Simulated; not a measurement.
**The series with 81 electrons, Tl to Am¹⁴⁺**

An exercise on one series of results from a longer session: the logs are not shown, and one member is left open.

The numbers are computed with a radial shooting solver on a logarithmic mesh, Libxc functionals (Dirac Kohn-Sham, BLYP, spin-unpolarised, spherical densities, point nucleus; open shells fill j = l - 1/2 first), except any that are marked as measured or tabulated.

## The atom as given

```
electrons     : 81
ions          : Tl, Pb⁺, Bi²⁺, Po³⁺, At⁴⁺, Rn⁵⁺, Fr⁶⁺, Ra⁷⁺, Ac⁸⁺, Th⁹⁺, Pa¹⁰⁺, U¹¹⁺, Np¹²⁺, Pu¹³⁺, Am¹⁴⁺
configuration : [Hg] 6p1
```

The first run:

Settings of this run:

```text
Z 81
configuration [Hg] 6p1
relativity Dirac
functional b88,lyp
spin unpolarised
j_filling energy
nucleus point
c 137.035999084
```

The run is started by

```
> python run_ks.py task.json out
```

This one command runs every case of the session in turn.

Steps of the session up to this table: Tl; Pb⁺; Bi²⁺; Po³⁺; At⁴⁺; Rn⁵⁺; Fr⁶⁺; Ra⁷⁺; Ac⁸⁺; Th⁹⁺; Pa¹⁰⁺; U¹¹⁺; Np¹²⁺; Pu¹³⁺; Am¹⁴⁺.

One table of the session follows, with a row left open; its other results are not shown here.

```
  ion  E (hartree)  ε(5d3/2) (eV)  ε(5d5/2) (eV)  ε(6s1/2) (eV)  ε(6p1/2) (eV)
   Tl  -20289.9523        -16.056        -13.863         -9.056         -2.814
  Pb⁺  -20929.4528        -29.654        -27.064        -18.784        -10.928
 Bi²⁺  -21581.7763        -45.538        -42.516        -30.259        -20.900
 Po³⁺  -22247.0509        -63.309        -59.819        -43.172        -32.367
 At⁴⁺  -22925.4226        -82.775        -78.783        -57.387        -45.171
 Rn⁵⁺  -23617.0506        -103.82        -99.288        -72.824        -59.217
 Fr⁶⁺  -24322.1065        -126.37        -121.26        -89.431        -74.447
 Ra⁷⁺  -25040.7737        -150.35        -144.62        -107.17        -90.818
 Ac⁸⁺  -25773.2470        -175.73        -169.35        -126.02        -108.30
 Th⁹⁺  -26519.7333        -202.48        -195.39        -145.96        -126.87
Pa¹⁰⁺  -27280.4517        -230.56        -222.73        -166.97        -146.52
 U¹¹⁺  -28055.6343        -259.96        -251.33        -189.05        -167.24
Np¹²⁺            ?              ?              ?              ?              ?
Pu¹³⁺  -29650.3884        -322.62        -312.27        -236.40        -211.82
Am¹⁴⁺  -30470.4956        -355.87        -344.57        -261.66        -235.70
```

Estimate the missing values for Np¹²⁺.

As computed: E (hartree): -28845.5265; ε(5d3/2) (eV): -290.65; ε(5d5/2) (eV): -281.18; ε(6s1/2) (eV): -212.19; ε(6p1/2) (eV): -189.00. In the column «E (hartree)» it lies between Pu¹³⁺ (-29650.3884) and U¹¹⁺ (-28055.6343).

Between Tl and Am¹⁴⁺, 6p1/2 binds 83.7 times more strongly and its mean radius falls by a factor 2.77. The order of these tabulated levels, which need not hold every outer shell, does not change along the series. The configuration is held, so it need not be the ground state of every ion.

Run times: 15 timed runs behind this needed 0.18 to 2.8 s of wall time each (median 0.19 s), on one thread of Arm Neoverse V2. The hosts were shared with other jobs.
